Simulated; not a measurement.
# YMnN2: what a guessed cell relaxes into, part 2 of 2

The task: take a trial cell of YMnN2 to zero force and stress.

DFT PBE, scalar-relativistic, plane waves, PAW.

**4. Final relaxation**

The end of the coarse run is made exact in the group found at a tolerance of 0.06 Å and reduced to its primitive cell.

Contents of input.yaml:

```yaml
crystal:
  lattice:
    - [4.4576294826, 0.0, 0.0]
    - [0.0, 2.3429331097, 2.4342751337]
    - [0.0, -2.3429331097, 2.4342751337]
  atoms:
    - { symbol: "Y", position: [0.5, 0.5188404761, 0.5188404761] }
    - { symbol: Mn, position: [0.0, 0.0369554812, 0.0369554812], spin: 3.44 }
    - { symbol: "N", position: [0.0, 0.4353183972, 0.4353183972] }
    - { symbol: "N", position: [0.5, 0.0088856355, 0.0088856355] }
basis:
  ecutwfc: 420
kpoints:
  mp_grid: { grid: [10, 14, 14] }
hamiltonian:
  xc: pbe
scf:
  occupations: { method: gaussian, width: 0.1 }
output:
  forces: true
  stress: true
  eigenvalues: true
  populations: true
magnetization:
  spin_polarized: true
relax:
  adjacent_minimum: "off"
  f_tol: 0.01
  max_steps: 80
  cell: { stress_tol: 0.05 }
```

Started as:

```console
$ dft run input.yaml --threads 1 --pin off --max-ram 2560MiB --backend cpu --events-out ev --progress --plain --runs-dir out
```

Output:

```text
Warning: RAYON_NUM_THREADS=1 ignored (pool sized by the plan → 1); use --threads N
Engine: dft, x86_64-unknown-linux-gnu
Pseudopotentials: kind: paw
Pseudopotential: Y, paw, valence charge 11, recommended cutoff 420 eV (normal), Y.paw
Pseudopotential: Mn, paw, valence charge 15, recommended cutoff 420 eV (normal), Mn.paw
Pseudopotential: N, paw, valence charge 5, recommended cutoff 420 eV (normal), N.paw
Functional definition: PBE
  parameter kappa = 0.804
  parameter beta = 0.06672455060314922
  exchange = pbe_x(kappa = kappa, mu = beta*pi^2/3)
  correlation = pbe_c(beta = beta)
Crystal: 4 atoms, lattice volume = 50.847 Å³
Basis set: ecut = 420 eV, 1009 PW (Γ), exchange–correlation on 60×48×48 points (8 copies of the dense FFT grid, shifted against one another)
Bands: 24, of which v1, the nominal top of the filled ones, is band 18 counted from 1 (17 counted from 0)
Symmetry: 4 space group operations
Space group: Amm2 (ITA 38), of the structure as read, at distance tolerance 3.7e-5 Å
Magnetic group: BNS 38.187 (UNI 285), of the structure as read, at distance tolerance 3.7e-5 Å
k-points: 342 of 1960 (time reversal used)
Non-local potential: Y, projectors of the file, l = 0: 3, l = 1: 2, l = 2: 2, l = 3: 1
Non-local potential: Mn, projectors of the file, l = 0: 3, l = 1: 2, l = 2: 3, l = 3: 1
Non-local potential: N, projectors of the file, l = 0: 2, l = 1: 2, l = 2: 1
PAW form: soft (Blöchl's): semilocal exchange-correlation on the pseudo side does not see the compensation charge
PAW one-centre angular grid: Y, 590 points (default); XC on 64 Gauss nodes
PAW one-centre angular grid: Mn, 590 points (default); XC on 64 Gauss nodes
PAW one-centre angular grid: N, 110 points (default); XC on 64 Gauss nodes
Initial density: superposition of atomic densities (chi_scale 0.1, normalization cell, long waves kept (reshape's long-wave potential 0.00 eV rms))
Starting moments: Σ|m| = 3.44 μB on 1 of 4 sites
Initial wavefunctions: pseudopotential atomic-orbital guess
Functional: x = pbe(κ = 0.804, μ = 0.2195149727645171), c = pbe(β = 0.06672455060314922)
SCF iter   1: F=—  HF=-8518.590814 eV  |F-HF|=—  |Δ(HF+E_count)|=         —  Δρ=4.33e-2 (↑4.33e-2 ↓3.71e-2)  dr2=2.16e0  dr2_m=3.70e-1  M=3.816 μB ∫|m|=3.911 μB  β_m=0.30  ethr=3.10e-3  ⟨swp⟩=4.2  Hψ=58020  notcnv=0
Mixer restart at iter 1: flushing history
preconditioner: auto → Kerker (q_TF=auto, 2.576 Å⁻¹)  [metal: Δε(μ)=0.003 eV  Ē_g=11.995 eV  σ=0.100 eV  W_gap=0.02  n_scr=14 (ndim 8)  ℏωp=26.6 eV  f_vac=0.000  D(μ)=1.24/eV (n_scr^D=6)]
spin=Collinear: Kerker preconditioning applied to the charge; magnetization (m = ρ↑ − ρ↓) channel mixes plain (no charge-response kernel on spin).
SCF iter   2: F=—  HF=-8518.337877 eV  |F-HF|=—  |Δ(HF+E_count)|=   2.53e-1  Δρ=3.47e-2 (↑3.47e-2 ↓2.49e-2)  dr2=9.96e-1  dr2_m=2.24e-1  M=3.849 μB ∫|m|=3.963 μB  β_m=0.62  ethr=3.10e-3  ⟨swp⟩=1.9  Hψ=23573  notcnv=0  defer=487
SCF iter   3: F=—  HF=-8518.399261 eV  |F-HF|=—  |Δ(HF+E_count)|=   6.14e-2  Δρ=7.74e-3 (↑7.42e-3 ↓7.74e-3)  dr2=1.56e-1  dr2_m=3.51e-3  M=3.906 μB ∫|m|=4.063 μB  β_m=0.62  ethr=2.77e-3  ⟨swp⟩=2.6  Hψ=28702  notcnv=0  defer=896
SCF iter   4: F=—  HF=-8518.381653 eV  |F-HF|=—  |Δ(HF+E_count)|=         —  Δρ=3.75e-3 (↑3.75e-3 ↓3.68e-3)  dr2=3.57e-2  dr2_m=5.45e-4  M=3.927 μB ∫|m|=4.105 μB  β_m=0.62  ethr=4.34e-4  ⟨swp⟩=2.1  Hψ=25630  notcnv=0  defer=904
Mixer restart at iter 4: flushing history
SCF iter   5: F=—  HF=-8518.381719 eV  |F-HF|=—  |Δ(HF+E_count)|=   6.54e-5  Δρ=2.57e-3 (↑2.57e-3 ↓2.09e-3)  dr2=1.21e-2  dr2_m=5.41e-4  M=3.927 μB ∫|m|=4.105 μB  β_m=0.75  ethr=9.91e-5  ⟨swp⟩=2.1  Hψ=22670  notcnv=0  defer=904
SCF iter   6: F=—  HF=-8518.380837 eV  |F-HF|=—  |Δ(HF+E_count)|=   8.81e-4  Δρ=1.39e-3 (↑1.34e-3 ↓1.39e-3)  dr2=5.62e-3  dr2_m=3.96e-5  M=3.928 μB ∫|m|=4.110 μB  β_m=0.86  ethr=3.36e-5  ⟨swp⟩=2.3  Hψ=25898  notcnv=0  defer=904
SCF iter   7: F=—  HF=-8518.380509 eV  |F-HF|=—  |Δ(HF+E_count)|=   3.29e-4  Δρ=4.99e-4 (↑4.99e-4 ↓4.29e-4)  dr2=5.84e-4  dr2_m=3.64e-6  M=3.930 μB ∫|m|=4.111 μB  β_m=0.93  ethr=1.56e-5  ⟨swp⟩=2.0  Hψ=23660  notcnv=0  defer=904
SCF iter   8: F=—  HF=-8518.380447 eV  |F-HF|=—  |Δ(HF+E_count)|=   6.17e-5  Δρ=2.00e-4 (↑1.86e-4 ↓2.00e-4)  dr2=7.16e-5  dr2_m=4.69e-7  M=3.930 μB ∫|m|=4.112 μB  β_m=0.87  ethr=1.62e-6  ⟨swp⟩=2.0  Hψ=21658  notcnv=0  defer=904
SCF iter   9: F=—  HF=-8518.380448 eV  |F-HF|=—  |Δ(HF+E_count)|=   6.69e-7  Δρ=1.21e-4 (↑1.21e-4 ↓1.02e-4)  dr2=2.21e-5  dr2_m=1.52e-7  M=3.930 μB ∫|m|=4.112 μB  β_m=0.93  ethr=1.99e-7  ⟨swp⟩=2.0  Hψ=22773  notcnv=0  defer=903
SCF iter  10: F=—  HF=-8518.380450 eV  |F-HF|=—  |Δ(HF+E_count)|=   2.07e-6  Δρ=4.15e-5 (↑3.87e-5 ↓4.15e-5)  dr2=2.62e-6  dr2_m=4.31e-8  M=3.930 μB ∫|m|=4.111 μB  β_m=0.96  ethr=6.14e-8  ⟨swp⟩=2.0  Hψ=21527  notcnv=0  defer=903
SCF iter  11: F=—  HF=-8518.380450 eV  |F-HF|=—  |Δ(HF+E_count)|=   9.58e-8  Δρ=2.72e-5 (↑2.72e-5 ↓1.43e-5)  dr2=5.66e-7  dr2_m=7.84e-8  M=3.930 μB ∫|m|=4.111 μB  β_m=0.90  ethr=7.29e-9  ⟨swp⟩=2.0  Hψ=28060  notcnv=0  defer=903
SCF iter  12: F=—  HF=-8518.380450 eV  |F-HF|=—  |Δ(HF+E_count)|=   8.99e-8  Δρ=5.40e-6 (↑5.40e-6 ↓3.58e-6)  dr2=3.37e-8  dr2_m=8.24e-10  M=3.930 μB ∫|m|=4.111 μB  β_m=0.95  ethr=1.57e-9  ⟨swp⟩=2.0  Hψ=22734  notcnv=0  defer=903
SCF iter  13: F=-8518.380450 eV  HF=-8518.380450 eV  |F-HF|=9.73e-10  |Δ(HF+E_count)|=   4.46e-9  Δρ=1.22e-6 (↑7.12e-7 ↓1.22e-6)  dr2=2.05e-9  dr2_m=7.22e-11  M=3.930 μB ∫|m|=4.111 μB  ethr=9.37e-11  ⟨swp⟩=4.4  Hψ=57440  notcnv=0
the search or the solves at the SCF's close seem to have found levels that the self-consistency loop had missed (the run counts 3). By its estimate they hold under 1e-12 electrons; where the run keeps them, the occupations were computed again with them
SCF 1 converged in 13 iterations: F = -8518.380450 eV  dr2 = 2.05e-9
relax step   1: F+E_penalty+E_count = -8518.38044988 eV  Δ(F+E_penalty+E_count) = +0.000e0 eV  max|allowed force component| = 3.331e-2 eV/Å  Δτ_max = 0.0000 Å  P = +0.241 GPa  Ω = 50.847 Å³  (13 SCF iters, dr2 threshold 1.00e-7 eV, accepted)
[... 15 lines left out ...]
relax step   2: F+E_penalty+E_count = -8518.38093403 eV  Δ(F+E_penalty+E_count) = -4.842e-4 eV  max|allowed force component| = 2.014e-2 eV/Å  Δτ_max = 0.0024 Å  P = +0.046 GPa  Ω = 50.882 Å³  energy of the carried Pulay correction = -7.937e-5 eV  (7 SCF iters, dr2 threshold 4.00e-7 eV, accepted)
[... 13 lines left out ...]
relax step   3: F+E_penalty+E_count = -8518.38123229 eV  Δ(F+E_penalty+E_count) = -2.983e-4 eV  max|allowed force component| = 1.975e-2 eV/Å  Δτ_max = 0.0055 Å  P = -0.023 GPa  Ω = 50.886 Å³  energy of the carried Pulay correction = -8.883e-5 eV  (8 SCF iters, dr2 threshold 3.86e-7 eV, accepted)
[... 14 lines left out ...]
relax step   4: F+E_penalty+E_count = -8518.38136924 eV  Δ(F+E_penalty+E_count) = -1.369e-4 eV  max|allowed force component| = 1.614e-2 eV/Å  Δτ_max = 0.0026 Å  P = -0.021 GPa  Ω = 50.860 Å³  energy of the carried Pulay correction = -2.958e-5 eV  (9 SCF iters, dr2 threshold 2.44e-8 eV, accepted)
[... 15 lines left out ...]
relax step   5: F+E_penalty+E_count = -8518.38147658 eV  Δ(F+E_penalty+E_count) = -1.073e-4 eV  max|allowed force component| = 6.645e-3 eV/Å  Δτ_max = 0.0031 Å  P = +0.006 GPa  Ω = 50.836 Å³  energy of the carried Pulay correction = +2.453e-5 eV  (9 SCF iters, dr2 threshold 1.63e-8 eV, accepted)
[... 12 lines left out ...]
relax step   6: F+E_penalty+E_count = -8518.38149306 eV  Δ(F+E_penalty+E_count) = -1.648e-5 eV  max|allowed force component| = 6.697e-3 eV/Å  Δτ_max = 0.0000 Å  P = +0.005 GPa  Ω = 50.836 Å³  stress off target by 1.58e-2 GPa  SCF on the basis re-selected at this cell (its energy is not comparable with the rows above)  (7 SCF iters)
basis re-selected at this cell: Δ(F+E_penalty+E_count) = -1.648e-5 eV, ΔP = -0.001 GPa vs the last step (what re-selecting the basis moved, of the pressure what is left beyond the Pulay correction that the steps carried, after the strain that the cell walked since its last selection, with what the two solves' SCF thresholds leave and, on support functions, any second-order correction that the steps lacked; it is no measure of the basis error at this ecutwfc). This SCF's stress stands 1.58e-2 GPa from its target on what of the cell is left free (relax.cell.stress_tol is 5.00e-2 GPa) and its largest allowed force component is 6.70e-3 eV/Å (relax.f_tol is 1.00e-2 eV/Å): within both
SCF converged after 7 iterations
Magnetization: 3.9319 μB (19.9660 up, 16.0340 down)
Absolute magnetization: 4.1228 μB (∫|ρ↑−ρ↓|, with the PAW one-centre terms)
Spin contamination: 0.1110 ħ² per cell (⟨S²⟩ above its minimum at these occupations)
Per-site moments (μB) at R_I (Å): [(0.015523300416023927, 0.9385337896993727), (3.1600492323441878, 0.8032253732599451), (0.03490200050507146, 0.8032253732599451), (0.049344140278720264, 0.9262418632654981)]
Free energy (F): -8518.381493 eV
Harris-Foulkes:  -8518.381493 eV  (|F-HF|=1.82e-12)
Internal energy: -8518.377117 eV  (E = F + TS)
E sigma→0 (E₀):  -8518.379305 eV
Entropy (-TS):   -0.004376 eV (-1.094 meV/atom)
Fermi energy:    12.657598 eV
--- Per-component energies (eV) ---
  E_band       = -301.407667
  E_kinetic    = 866.684855
  E_local      = -2931.486787  (includes V_loc(G=0)·N_el)
  E_nonlocal   = 387.899281
  E_hartree    = 1133.040881
  E_xc         = -407.344368
  E_vxc        = -497.485487  (∫ρ·V_xc dr)
  E_paw        = -4381.980404  (= ΣΔE_a)
  E_vpaw       = -393.101506  (= ΣTr[D̂ρ^β])
  E_aug_tail   = 0.000177  (compensation charges beyond the density's cutoff)
  E_ewald      = -3185.190753
  E_smearing   = -0.004376  (= −TS)
  E_closure    = 0.000000  (closes the sum)
  Σ components = -8518.381493   (vs F -8518.381493, Δ=0.00e0)
--- Forces (eV/Å), atoms counted from 1 ---
  atom   1  Y      0.00000000     0.00000000    -0.00669715
  atom   2  Mn     0.00000000     0.00000000     0.00085102
  atom   3  N      0.00000000     0.00000000    -0.00003127
  atom   4  N      0.00000000     0.00000000     0.00587797
  max |Σ_I F_I| component: 5.65e-7 eV/Å
--- Stress (GPa, compression-positive) ---
        0.015822       0.000000       0.000000
        0.000000       0.008552       0.000000
        0.000000       0.000000      -0.008310
  P = ⅓ Tr σ = 0.0054 GPa (0.054 kbar)
--- Band table (eV; the first three rows and the last of 684) ---
  k-point 0 ↑: bands = ["-68.9619", "-37.7330", "-37.7137", "-37.6075", "-28.1743", "-8.4746", "-8.0989", "-8.0675", "-1.9005", "-0.7585", "8.3235", "8.8849", "9.2176", "9.6895", "9.9541", "10.6712", "11.4354", "11.5637", "12.2513", "12.3507", "12.8089", "13.8812", "14.8489", "17.7976"]
  k-point 1 ↑: bands = ["-68.9619", "-37.7334", "-37.7140", "-37.6075", "-28.1714", "-8.4707", "-8.1386", "-8.0732", "-1.8557", "-0.7132", "8.2710", "8.8859", "9.1972", "9.6785", "9.9531", "10.6180", "11.2419", "11.4360", "12.2346", "12.2582", "12.8354", "14.0895", "15.0855", "17.7792"]
  k-point 2 ↑: bands = ["-68.9618", "-37.7343", "-37.7148", "-37.6073", "-28.1633", "-8.4598", "-8.2732", "-8.0613", "-1.7348", "-0.5826", "8.1194", "8.8838", "9.1434", "9.6374", "9.9552", "10.4496", "10.7913", "11.0987", "12.0084", "12.2786", "12.9711", "14.6183", "15.6357", "17.7183"]
  k-point 341 ↓: bands = ["-64.9641", "-33.8807", "-33.7492", "-33.7112", "-28.0427", "-8.6201", "-8.6017", "-8.5130", "-0.6207", "-0.0368", "8.5379", "8.6058", "9.0218", "9.3801", "10.7942", "10.8792", "13.4219", "14.2275", "14.2578", "14.2960", "14.7524", "17.2060", "17.6163", "20.1291"]
--- Relaxed structure (5 steps of the walk, 5 accepted, 1 SCFs on fresh bases) ---
  F+E_penalty+E_count = -8518.38149306 eV   max|allowed force component| = 6.697e-3 eV/Å   (the final SCF, on the basis selected at the relaxed cell)
  cell:  # Å, volume = 50.8359 Å³
    - [4.482868750783226, 0.0, 0.0]
    - [0.0, 2.3388517686986225, 2.4242763338142788]
    - [0.0, -2.3388517686986225, 2.4242763338142788]
  atoms:
    - { symbol: Y, position: [0.5, 0.5181496113782948, 0.5181496113782948] }
    - { symbol: Mn, position: [0.0, 0.035958466196060544, 0.035958466196060544] }
    - { symbol: N, position: [0.0, 0.43756553526747965, 0.43756553526747965] }
    - { symbol: N, position: [0.5, 0.008326377158164668, 0.008326377158164668] }
--- Löwdin populations: 4 sites ---
  site symbol       q [e]    m [muB]
     0      Y     10.3631     0.0537
     1     Mn     13.8377     3.7353
     2      N      5.8255     0.0631
     3      N      5.8215     0.0580
  spilling = 0.004227 (of n_electrons = 36.000000)
```

Run time: 21 min. Hardware: 1 thread of Intel Xeon at 2.50GHz (Skylake/Cascade Lake), shared host; peak memory 1 GiB.

Relaxation path:

```csv
step,E - E(step 1) (eV/cell),largest force component (eV/Å),pressure (GPa),volume (Å³)
1,0.0000,0.0333,0.24,50.85
2,-0.0005,0.0201,0.05,50.88
3,-0.0008,0.0197,-0.02,50.89
4,-0.0009,0.0161,-0.02,50.86
5,-0.0010,0.0066,0.01,50.84
6,-0.0010,0.0067,0.01,50.84
```

Step 1 is the start. Step 6 repeats the geometry before it on a plane-wave basis chosen anew for that cell, so its energy need not be comparable with the rows above.

Lengths and angles in the start's conventional setting:

|  | before | after | change |
| --- | --- | --- | --- |
| a (Å) | 4.458 | 4.483 | +0.6 % |
| b (Å) | 4.686 | 4.678 | -0.2 % |
| c (Å) | 4.869 | 4.849 | -0.4 % |
| volume (Å³/atom) | 12.71 | 12.71 | 0.0 % |
| shortest distance (Å) | 1.939 | 1.947 | +0.4 % |
| space group (0.01 Å) | Amm2 | Amm2 | same |

The run keeps the 4 symmetry operations of the start, so it could not have lowered the symmetry.

Site by site:

```csv
atom,moment in the atom's sphere (μB),Löwdin electrons
Y1,0.02,10.36
Mn2,3.16,13.84
N3,0.03,5.83
N4,0.05,5.82
```

The Löwdin counts miss 0.15 of the 36 electrons, which the atomic orbitals do not span, so they are no charges.

**5. Results**

The summary covers parts 1 to 2. Changes of volume or cell count from the first structure of part 1.

| quantity | value |
| --- | --- |
| symmetry at the end (tolerance 0.05 Å) | space group Amm2 (No. 38) |
| conventional cell | a = 4.483 Å, b = 4.678 Å, c = 4.849 Å, α = 90.00°, β = 90.00°, γ = 90.00° |
| volume | 12.71 Å³/atom |
| energy over the elements (uncorrected; H, N, O, F and Cl as molecules) | -0.71 eV/atom |
| gap on the mesh | none (metal) |
| total moment | 3.93 μB/cell |

In words: The space group Amm2 (No. 38) is kept, and the volume per atom grows by 9.2 % from the first guess. It lies below the elements, which doesn't yet make it stable: competing phases were not computed in this session. No finished test with a distortion of lower symmetry is shown, so the end may be a saddle point. Other magnetic orders were not searched.
